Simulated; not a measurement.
# InSb: energy over volume and cell shape, part 2 of 3

Aim: map the energy of InSb (Imm2, No. 44; 2 atoms in the cell) over two coordinates, and find its wells, ridges and stiffness.

DFT PBE, scalar-relativistic, plane waves, PAW.

### Step 4. Changed: occupations.width 0.05, ecutwfc left out

Input file input.yaml:

```yaml
crystal:
  lattice:
    - [-2.791072104, 3.0617378548, 1.6521565423]
    - [2.791072104, -3.0617378548, 1.6521565423]
    - [2.791072104, 3.0617378548, -1.6521565423]
  atoms:
    - { symbol: In, position: [0.6230638026, 0.1230638026, 0.5] }
    - { symbol: Sb, position: [0.1261101974, 0.1261101974, 0.0] }
kpoints:
  mp_grid: { grid: [16, 16, 16] }
hamiltonian:
  xc: pbe
  pseudopotentials: { kind: paw, paw: { folder: soft_1 } }
scf:
  occupations: { method: gaussian, width: 0.05 }
output:
  forces: true
  eigenvalues: true
  stress: true
```

Command:

```
> dft run input.yaml --threads 2 --pin off --max-ram 4096MiB --backend cpu --events-out ev --progress --plain --runs-dir out
```

Standard output, cut to the lines that bear on the results:

```text
Warning: RAYON_NUM_THREADS=2 ignored (pool sized by the plan → 2); use --threads N
[...]
Pseudopotentials: kind: paw
Pseudopotential: In, paw, valence charge 13, recommended cutoff 420 eV (normal), <dir>
Pseudopotential: Sb, paw, valence charge 15, recommended cutoff 420 eV (normal), <dir>
Functional definition: PBE
[...]
Crystal: 2 atoms, lattice volume = 56.474 Å³
[...]
  atom   2  Sb     0.00000000     0.00000000    -0.00038294
[...]
--- Stress (GPa, compression-positive) ---
       -0.017259       0.000000      -0.000000
        0.000000      -0.002871      -0.000000
       -0.000000      -0.000000       0.008333
  P = ⅓ Tr σ = -0.0039 GPa (-0.039 kbar)
--- Band table (eV; the first three rows and the last of 621) ---
  k-point 0: bands = ["-18.9143", "-18.8565", "-18.8350", "-18.8236", "-18.8205", "-4.6739", "-4.4818", "-4.4765", "-4.4287", "-4.4008", "-1.2097", "7.0628", "7.9382", "8.4373", "13.4969", "13.9913", "15.7034", "17.3337"]
[...]
```

It took 49 s on 2 threads of Arm Neoverse N1, shared host; peak memory 0.84 GiB.

```
    run     ending       energy change  pressure (GPa)  gap (eV)  force (eV/Å)  cycles     time
 step 3  converged                   0             0.0      0.00          0.00       -  9.5 min
variant  converged  0.0 meV/atom (σ→0)             0.0      0.00          0.00       7     49 s
```

Changing the smearing hardly moves the energy: 0.0 meV/atom.

### Step 5. Reference cell

Input file input.yaml:

```yaml
crystal:
  lattice:
    - [-2.791072104, 3.0617378548, 1.6521565423]
    - [2.791072104, -3.0617378548, 1.6521565423]
    - [2.791072104, 3.0617378548, -1.6521565423]
  atoms:
    - { symbol: In, position: [0.6230638026, 0.1230638026, 0.5] }
    - { symbol: Sb, position: [0.1261101974, 0.1261101974, 0.0] }
basis:
  ecutwfc: 420
kpoints:
  mp_grid: { grid: [16, 16, 16] }
hamiltonian:
  xc: pbe
  pseudopotentials: { kind: paw, paw: { folder: soft_1 } }
scf:
  occupations: { method: gaussian, width: 0.15 }
output:
  forces: true
  stress: true
  eigenvalues: true
```

Command:

```
> dft run input.yaml --threads 2 --pin off --max-ram 4096MiB --backend cpu --events-out ev --progress --plain --runs-dir out
```

Standard output, cut to the lines that bear on the results:

```text
Warning: RAYON_NUM_THREADS=2 ignored (pool sized by the plan → 2); use --threads N
[...]
[... 4 set-up lines as earlier in the session ...]
[...]
Crystal: 2 atoms, lattice volume = 56.474 Å³
[...]
  atom   2  Sb     0.00000000     0.00000000    -0.00030543
[...]
--- Stress (GPa, compression-positive) ---
        0.021812       0.000000      -0.000000
        0.000000       0.008063      -0.000000
       -0.000000      -0.000000      -0.038452
  P = ⅓ Tr σ = -0.0029 GPa (-0.029 kbar)
--- Band table (eV; the first three rows and the last of 621) ---
  k-point 0: bands = ["-18.9161", "-18.8583", "-18.8367", "-18.8252", "-18.8221", "-4.6723", "-4.4809", "-4.4756", "-4.4273", "-4.3995", "-1.2103", "7.0631", "7.9379", "8.4367", "13.4967", "13.9900", "15.7036", "17.3336"]
[...]
```

Wall time 49 s (2 threads of Arm Neoverse N1, shared host); peak memory 0.84 GiB.

### Step 6. The zero of the map

input.yaml: that of step 5 with these lines changed.

```diff
@@ -11,3 +11,3 @@
 kpoints:
-  mp_grid: { grid: [16, 16, 16] }
+  mp_grid: { grid: [18, 18, 18] }
 hamiltonian:
```

Command:

```
> dft run input.yaml --threads 2 --pin off --max-ram 4096MiB --backend cpu --events-out ev --progress --plain --runs-dir out
```

Standard output, cut to the lines that bear on the results:

```text
[...]
SCF converged after 7 iterations
Free energy (F): -12082.483378 eV
[...]
E sigma→0 (E₀):  -12082.478501 eV
Entropy (-TS):   -0.009754 eV (-4.877 meV/atom)
Fermi energy:    10.042757 eV
[...]
--- Forces (eV/Å), atoms counted from 1 ---
  atom   1  In     0.00000000    -0.00000000     0.00025703
  atom   2  Sb     0.00000000     0.00000000    -0.00025702
[...]
--- Stress (GPa, compression-positive) ---
        0.153086       0.000000      -0.000000
        0.000000       0.005268      -0.000000
       -0.000000      -0.000000      -0.087170
  P = ⅓ Tr σ = 0.0237 GPa (0.237 kbar)
--- Band table (eV; the first three rows and the last of 865) ---
  k-point 0: bands = ["-18.9120", "-18.8545", "-18.8325", "-18.8220", "-18.8189", "-4.6756", "-4.4827", "-4.4774", "-4.4299", "-4.4028", "-1.2092", "7.0625", "7.9384", "8.4376", "13.4966", "13.9929", "15.7031", "17.3336"]
[...]
```

Run time: 68 s. Hardware: 2 threads of Arm Neoverse N1, shared host; peak memory 1 GiB.

### Step 7. The grid

The energy is mapped over volume and the cell's shape.

First coordinate, volume per atom: 5 values from 24.85 to 31.63 Å³. Second coordinate, stretch along c over the lengths across it, relative to the relaxed cell: 5 values from 0.886 to 1.128.

Nothing else is relaxed (fractional coordinates fixed). Energies count from the relaxed crystal. Points are written as (first, second).

Of the runs on the grid, 8 are shown in the steps below; the others differ only in the two coordinates.

### Step 8. Point (24.85 Å³, 0.886)

input.yaml: that of step 6 with these lines changed.

```diff
@@ -2,5 +2,5 @@
   lattice:
-    - [-2.791072104, 3.0617378548, 1.6521565423]
-    - [2.791072104, -3.0617378548, 1.6521565423]
-    - [2.791072104, 3.0617378548, -1.6521565423]
+    - [-2.7843512995, 3.0543652966, 1.4609451626]
+    - [2.7843512995, -3.0543652966, 1.4609451626]
+    - [2.7843512995, 3.0543652966, -1.4609451626]
   atoms:
```

Command:

```
> dft run input.yaml --threads 2 --pin off --max-ram 4096MiB --backend cpu --events-out ev --progress --plain --runs-dir out
```

Standard output, cut to the lines that bear on the results:

```text
Warning: RAYON_NUM_THREADS=2 ignored (pool sized by the plan → 2); use --threads N
[...]
[... 4 set-up lines as earlier in the session ...]
[...]
Crystal: 2 atoms, lattice volume = 49.698 Å³
[...]
  atom   2  Sb    -0.00000000     0.00000000    -0.00037485
[...]
--- Stress (GPa, compression-positive) ---
        9.017484       0.000000       0.000000
        0.000000       2.512251      -0.000000
        0.000000      -0.000000      16.473148
  P = ⅓ Tr σ = 9.3343 GPa (93.343 kbar)
--- Band table (eV; the first three rows and the last of 865) ---
  k-point 0: bands = ["-17.1911", "-16.9886", "-16.9653", "-16.9629", "-16.9358", "-3.1283", "-2.6650", "-2.6577", "-2.4807", "-2.4397", "-0.2780", "8.2213", "8.8975", "9.7547", "14.8616", "16.8353", "18.6318", "19.6065"]
[...]
```

Run time: 65 s. Hardware: 2 threads of Arm Neoverse N1, shared host; peak memory 0.96 GiB.

Energy on the map's scale: 136 meV/atom.

### Step 9. The run at (31.63 Å³, 1.000)

input.yaml: that of step 8 with these lines changed.

```diff
@@ -2,5 +2,5 @@
   lattice:
-    - [-2.7843512995, 3.0543652966, 1.4609451626]
-    - [2.7843512995, -3.0543652966, 1.4609451626]
-    - [2.7843512995, 3.0543652966, -1.4609451626]
+    - [-2.8985384223, 3.1796257783, 1.7157705136]
+    - [2.8985384223, -3.1796257783, 1.7157705136]
+    - [2.8985384223, 3.1796257783, -1.7157705136]
   atoms:
```

Command:

```
> dft run input.yaml --threads 2 --pin off --max-ram 4096MiB --backend cpu --events-out ev --progress --plain --runs-dir out
```

Standard output, cut to the lines that bear on the results:

```text
Warning: RAYON_NUM_THREADS=2 ignored (pool sized by the plan → 2); use --threads N
[...]
[... 4 set-up lines as earlier in the session ...]
[...]
Crystal: 2 atoms, lattice volume = 63.252 Å³
[...]
  atom   2  Sb     0.00000000     0.00000000     0.00064647
[...]
--- Stress (GPa, compression-positive) ---
       -3.878831       0.000000       0.000000
        0.000000      -4.005095       0.000000
        0.000000       0.000000      -4.012598
  P = ⅓ Tr σ = -3.9655 GPa (-39.655 kbar)
--- Band table (eV; the first three rows and the last of 865) ---
  k-point 0: bands = ["-20.3974", "-20.3553", "-20.3425", "-20.3184", "-20.3172", "-6.1118", "-5.9530", "-5.9514", "-5.9306", "-5.9097", "-2.0785", "5.2109", "6.6696", "7.0956", "11.9062", "12.0773", "13.7447", "15.0644"]
[...]
```

It took 76 s on 2 threads of Arm Neoverse N1, shared host; peak memory 1.1 GiB.

On the map this point reads 47 meV/atom.

### Step 10. A further run, with the input changed

input.yaml: that of step 9 with these lines changed.

```diff
@@ -11,3 +11,3 @@
 kpoints:
-  mp_grid: { grid: [18, 18, 18] }
+  mp_grid: { grid: [1, 1, 1] }
 hamiltonian:
@@ -17,5 +17,6 @@
   occupations: { method: gaussian, width: 0.15 }
+  max_iter: 50
 output:
   forces: true
+  eigenvalues: true
   stress: true
-  eigenvalues: true
```

Command:

```
> dft run input.yaml --threads 2 --pin off --max-ram 4096MiB --backend cpu --events-out ev --progress --plain --runs-dir out
```

Standard output, cut to the lines that bear on the results:

```text
Warning: RAYON_NUM_THREADS=2 ignored (pool sized by the plan → 2); use --threads N
[...]
[... 4 set-up lines as earlier in the session ...]
[...]
Crystal: 2 atoms, lattice volume = 63.252 Å³
[...]
  atom   2  Sb     0.00000000     0.00000000    -0.00436962
[...]
--- Stress (GPa, compression-positive) ---
       46.705064       0.000000       0.000000
        0.000000      28.013744       0.000000
        0.000000       0.000000     -70.173236
  P = ⅓ Tr σ = 1.5152 GPa (15.152 kbar)
--- Band table (eV) ---
  k-point 0: bands = ["-20.6121", "-20.4761", "-20.4132", "-20.1254", "-20.0986", "-5.4927", "-5.3687", "-5.3451", "-5.3164", "-5.2858", "-2.0915", "5.4850", "6.6908", "7.1772", "11.5764", "12.5681", "13.9643", "15.2802"]
```

Wall time 0.73 s (2 threads of Arm Neoverse N1, shared host); peak memory 0.27 GiB.

### Step 11. A look at that input

The program finished normally. Convergence says nothing about whether the input makes sense.

The suspect setting: kpoints.mp_grid.grid is [1, 1, 1]. Band dispersion is ignored when only one k-point is used.

The way back: set kpoints.mp_grid.grid to [18, 18, 18].

```
    run     ending    energy change  pressure (GPa)  gap (eV)  force (eV/Å)  cycles    time
 step 9  converged                0            -4.0      0.00          0.00       7    76 s
altered  converged  +118.8 meV/atom             1.5      4.40          0.00       7  0.73 s
```

Changing the k-point mesh moves the energy by +118.8 meV/atom, and the pressure goes from -4.0 to 1.5 GPa and a gap of 4.40 eV opens on the mesh. Sampling errors of the energy have no fixed sign. A gap read on a mesh depends on which points the mesh holds, and a coarse mesh shifts the density too. Cost: 0.73 s against 76 s.

### Step 12. The run at (28.24 Å³, 0.886)

input.yaml: that of step 9 with these lines changed.

```diff
@@ -2,5 +2,5 @@
   lattice:
-    - [-2.8985384223, 3.1796257783, 1.7157705136]
-    - [2.8985384223, -3.1796257783, 1.7157705136]
-    - [2.8985384223, 3.1796257783, -1.7157705136]
+    - [-2.9055463445, 3.1873132977, 1.5245360301]
+    - [2.9055463445, -3.1873132977, 1.5245360301]
+    - [2.9055463445, 3.1873132977, -1.5245360301]
   atoms:
```

Command:

```
> dft run input.yaml --threads 2 --pin off --max-ram 4096MiB --backend cpu --events-out ev --progress --plain --runs-dir out
```

Standard output, cut to the lines that bear on the results:

```text
Warning: RAYON_NUM_THREADS=2 ignored (pool sized by the plan → 2); use --threads N
[...]
[... 4 set-up lines as earlier in the session ...]
[...]
Crystal: 2 atoms, lattice volume = 56.474 Å³
[...]
  atom   2  Sb    -0.00000000     0.00000000     0.00008034
[...]
--- Stress (GPa, compression-positive) ---
        0.672643       0.000000       0.000000
        0.000000      -2.982143       0.000000
        0.000000       0.000000       4.718998
  P = ⅓ Tr σ = 0.8032 GPa (8.032 kbar)
--- Band table (eV; the first three rows and the last of 865) ---
  k-point 0: bands = ["-19.0110", "-18.8794", "-18.8431", "-18.8422", "-18.8349", "-4.8311", "-4.4839", "-4.4816", "-4.3624", "-4.3341", "-1.3503", "6.0329", "7.3655", "8.1282", "13.1030", "14.5290", "15.7433", "16.8714"]
[...]
```

Run time: 68 s. Hardware: 2 threads of Arm Neoverse N1, shared host; peak memory 1 GiB.

On the map this point reads 40 meV/atom.

### Step 13. The run at (24.85 Å³, 1.000)

input.yaml: that of step 12 with these lines changed.

```diff
@@ -2,5 +2,5 @@
   lattice:
-    - [-2.9055463445, 3.1873132977, 1.5245360301]
-    - [2.9055463445, -3.1873132977, 1.5245360301]
-    - [2.9055463445, 3.1873132977, -1.5245360301]
+    - [-2.674651965, 2.9340278089, 1.5832424164]
+    - [2.674651965, -2.9340278089, 1.5832424164]
+    - [2.674651965, 2.9340278089, -1.5832424164]
   atoms:
```

Command:

```
> dft run input.yaml --threads 2 --pin off --max-ram 4096MiB --backend cpu --events-out ev --progress --plain --runs-dir out
```

Standard output, cut to the lines that bear on the results:

```text
[...]
SCF converged after 7 iterations
Free energy (F): -12082.330371 eV
[...]
E sigma→0 (E₀):  -12082.326041 eV
Entropy (-TS):   -0.008661 eV (-4.330 meV/atom)
Fermi energy:    12.101468 eV
[...]
--- Forces (eV/Å), atoms counted from 1 ---
  atom   1  In    -0.00000000     0.00000000     0.00150732
  atom   2  Sb     0.00000000     0.00000000    -0.00150732
[...]
--- Stress (GPa, compression-positive) ---
        8.419942       0.000000       0.000000
        0.000000       8.100310       0.000000
        0.000000       0.000000       8.004348
  P = ⅓ Tr σ = 8.1749 GPa (81.749 kbar)
--- Band table (eV; the first three rows and the last of 865) ---
  k-point 0: bands = ["-17.0592", "-16.9724", "-16.9492", "-16.9423", "-16.9409", "-2.9083", "-2.6654", "-2.6503", "-2.5628", "-2.5271", "-0.1395", "9.4317", "9.5535", "10.1393", "15.3115", "16.6308", "18.1388", "20.1772"]
[...]
```

It took 59 s on 2 threads of Arm Neoverse N1, shared host; peak memory 0.96 GiB.

Energy on the map's scale: 77 meV/atom.

### Step 14. The run at (31.63 Å³, 0.886)

input.yaml: that of step 13 with these lines changed.

```diff
@@ -2,5 +2,5 @@
   lattice:
-    - [-2.674651965, 2.9340278089, 1.5832424164]
-    - [2.674651965, -2.9340278089, 1.5832424164]
-    - [2.674651965, 2.9340278089, -1.5832424164]
+    - [-3.0174203329, 3.3100363276, 1.5832361525]
+    - [3.0174203329, -3.3100363276, 1.5832361525]
+    - [3.0174203329, 3.3100363276, -1.5832361525]
   atoms:
```

Command:

```
> dft run input.yaml --threads 2 --pin off --max-ram 4096MiB --backend cpu --events-out ev --progress --plain --runs-dir out
```

Standard output, cut to the lines that bear on the results:

```text
[...]
SCF converged after 7 iterations
Free energy (F): -12082.338480 eV
[...]
E sigma→0 (E₀):  -12082.332396 eV
Entropy (-TS):   -0.012168 eV (-6.084 meV/atom)
Fermi energy:    8.414382 eV
[...]
--- Forces (eV/Å), atoms counted from 1 ---
  atom   1  In     0.00000000    -0.00000000    -0.00038036
  atom   2  Sb    -0.00000000     0.00000000     0.00038019
[...]
--- Stress (GPa, compression-positive) ---
       -3.388212       0.000000       0.000000
        0.000000      -5.406303      -0.000000
        0.000000      -0.000000      -1.398312
  P = ⅓ Tr σ = -3.3976 GPa (-33.976 kbar)
--- Band table (eV; the first three rows and the last of 865) ---
  k-point 0: bands = ["-20.4735", "-20.3840", "-20.3467", "-20.3420", "-20.3395", "-6.2240", "-5.9568", "-5.9561", "-5.8749", "-5.8557", "-2.2197", "4.3333", "6.1633", "6.8440", "11.7270", "12.6817", "13.4515", "14.6732"]
[...]
```

It took 72 s on 2 threads of Arm Neoverse N1, shared host; peak memory 1.1 GiB.

That is 72 meV/atom from the zero.

### Step 15. Grid point (26.54 Å³, 0.886)

input.yaml: that of step 14 with these lines changed.

```diff
@@ -2,5 +2,5 @@
   lattice:
-    - [-3.0174203329, 3.3100363276, 1.5832361525]
-    - [3.0174203329, -3.3100363276, 1.5832361525]
-    - [3.0174203329, 3.3100363276, -1.5832361525]
+    - [-2.8462369955, 3.122252392, 1.4934164991]
+    - [2.8462369955, -3.122252392, 1.4934164991]
+    - [2.8462369955, 3.122252392, -1.4934164991]
   atoms:
```

Command:

```
> dft run input.yaml --threads 2 --pin off --max-ram 4096MiB --backend cpu --events-out ev --progress --plain --runs-dir out
```

Standard output, cut to the lines that bear on the results:

```text
[...]
SCF converged after 7 iterations
Free energy (F): -12082.351844 eV
[...]
E sigma→0 (E₀):  -12082.347075 eV
Entropy (-TS):   -0.009539 eV (-4.769 meV/atom)
Fermi energy:    10.982651 eV
[...]
--- Forces (eV/Å), atoms counted from 1 ---
  atom   1  In     0.00000000     0.00000000     0.00011291
  atom   2  Sb     0.00000000     0.00000000    -0.00011304
[...]
--- Stress (GPa, compression-positive) ---
        4.108807       0.000000       0.000000
        0.000000      -0.771460       0.000000
        0.000000       0.000000       9.631591
  P = ⅓ Tr σ = 4.3230 GPa (43.230 kbar)
--- Band table (eV; the first three rows and the last of 865) ---
  k-point 0: bands = ["-18.1531", "-17.9907", "-17.9594", "-17.9589", "-17.9423", "-4.0250", "-3.6253", "-3.6212", "-3.4762", "-3.4422", "-0.8445", "7.0541", "8.0824", "8.8905", "13.9249", "15.6144", "17.1000", "18.1610"]
[...]
```

Run time: 65 s. Hardware: 2 threads of Arm Neoverse N1, shared host; peak memory 1 GiB.

That is 66 meV/atom from the zero.

### Step 16. The run at (29.93 Å³, 0.886)

input.yaml: that of step 15 with these lines changed.

```diff
@@ -2,5 +2,5 @@
   lattice:
-    - [-2.8462369955, 3.122252392, 1.4934164991]
-    - [2.8462369955, -3.122252392, 1.4934164991]
-    - [2.8462369955, 3.122252392, -1.4934164991]
+    - [-2.9625211938, 3.2498133143, 1.5544306524]
+    - [2.9625211938, -3.2498133143, 1.5544306524]
+    - [2.9625211938, 3.2498133143, -1.5544306524]
   atoms:
@@ -21 +21,5 @@
   eigenvalues: true
+  write_density: true
+  write_potential: true
+  elf: true
+  volumetric_format: npy
```

Command:

```
> dft run input.yaml --threads 2 --pin off --max-ram 4096MiB --backend cpu --events-out ev --progress --plain --runs-dir out
```

Standard output, cut to the lines that bear on the results:

```text
Warning: RAYON_NUM_THREADS=2 ignored (pool sized by the plan → 2); use --threads N
[...]
[... 4 set-up lines as earlier in the session ...]
[...]
Crystal: 2 atoms, lattice volume = 59.862 Å³
[...]
  atom   2  Sb     0.00000000     0.00000000     0.00023747
[...]
--- Stress (GPa, compression-positive) ---
       -1.724834       0.000000      -0.000000
        0.000000      -4.452240      -0.000000
       -0.000000      -0.000000       1.171036
  P = ⅓ Tr σ = -1.6687 GPa (-16.687 kbar)
--- Band table (eV; the first three rows and the last of 865) ---
  k-point 0: bands = ["-19.7801", "-19.6722", "-19.6327", "-19.6313", "-19.6308", "-5.5605", "-5.2568", "-5.2556", "-5.1573", "-5.1339", "-1.8059", "5.1327", "6.7303", "7.4506", "12.3757", "13.5572", "14.5347", "15.7151"]
[...]
```

Wall time 1.7 min (2 threads of Arm Neoverse N1, shared host); peak memory 1.1 GiB.

The maps below are laid out on this run's own conventional cell (a, b, c = 5.925, 6.500, 3.109 Å).

Density in a lattice plane of the grid's cell (edges 5.93 and 3.11 Å, at 0.000 of the third edge), which holds In and Sb.

Ten even steps from ' ' (0.12 e/Å³) to '@' (14.83 e/Å³):
```
....                                          ..
                    ..::::::..                  
                  ..::==++==::..                
                  ..--++**++--..                
                    ::--==--::                  
                      ......                    
--::..                                      ..::
%%**--..                                  ..--**
@@##--..                                  ..--##
++==::                                      ::==
```
Columns run along the first of these edges and rows up along the second, over one cell in 24 and 10 even steps from the bottom left corner. Atoms in the plane (fractional): In at (0.50, 0.62), Sb at (0.00, 0.13).

ELF in the same plane.

Ten even steps from ' ' (0.01) to '@' (0.51):
```
++++**%%@@@@##++====++++++++++====++##@@@@%%**++
##%%%%%%%%**++====++==::..::==++====++**%%%%%%%%
@@%%%%##**++========::      ::========++**##%%%%
@@%%%%##++======++==..      ..==++======++##%%%%
%%%%%%%%##++======++::      ::++======++##%%%%%%
**####%%@@%%**++========--========++**%%@@%%####
::--++##%%@@%%**++====++++++====++**%%@@%%##++--
    ::**%%@@@@##****++++++++++****##@@@@%%**::  
..  ::++%%@@@@##******************##@@@@%%++::  
....==**%%@@%%**++++++======++++++**%%@@%%**==..
```
Columns run along the first of these edges and rows up along the second, over one cell in 24 and 10 even steps from the bottom left corner. Atoms in the plane (fractional): In at (0.50, 0.62), Sb at (0.00, 0.13).

Both are smooth fields of the valence electrons: close to the nuclei they are not physical.

Outside the cores ELF peaks at 0.63 on the Sb–In line, 1.3 Å from Sb; 0.54 beside Sb, off the lines to its neighbours, 1.4 Å from Sb; 0.47 on the Sb–Sb line, 1.4 Å from Sb.

Energy on the map's scale: 45 meV/atom.

(Part 2 of 3 ends here.)
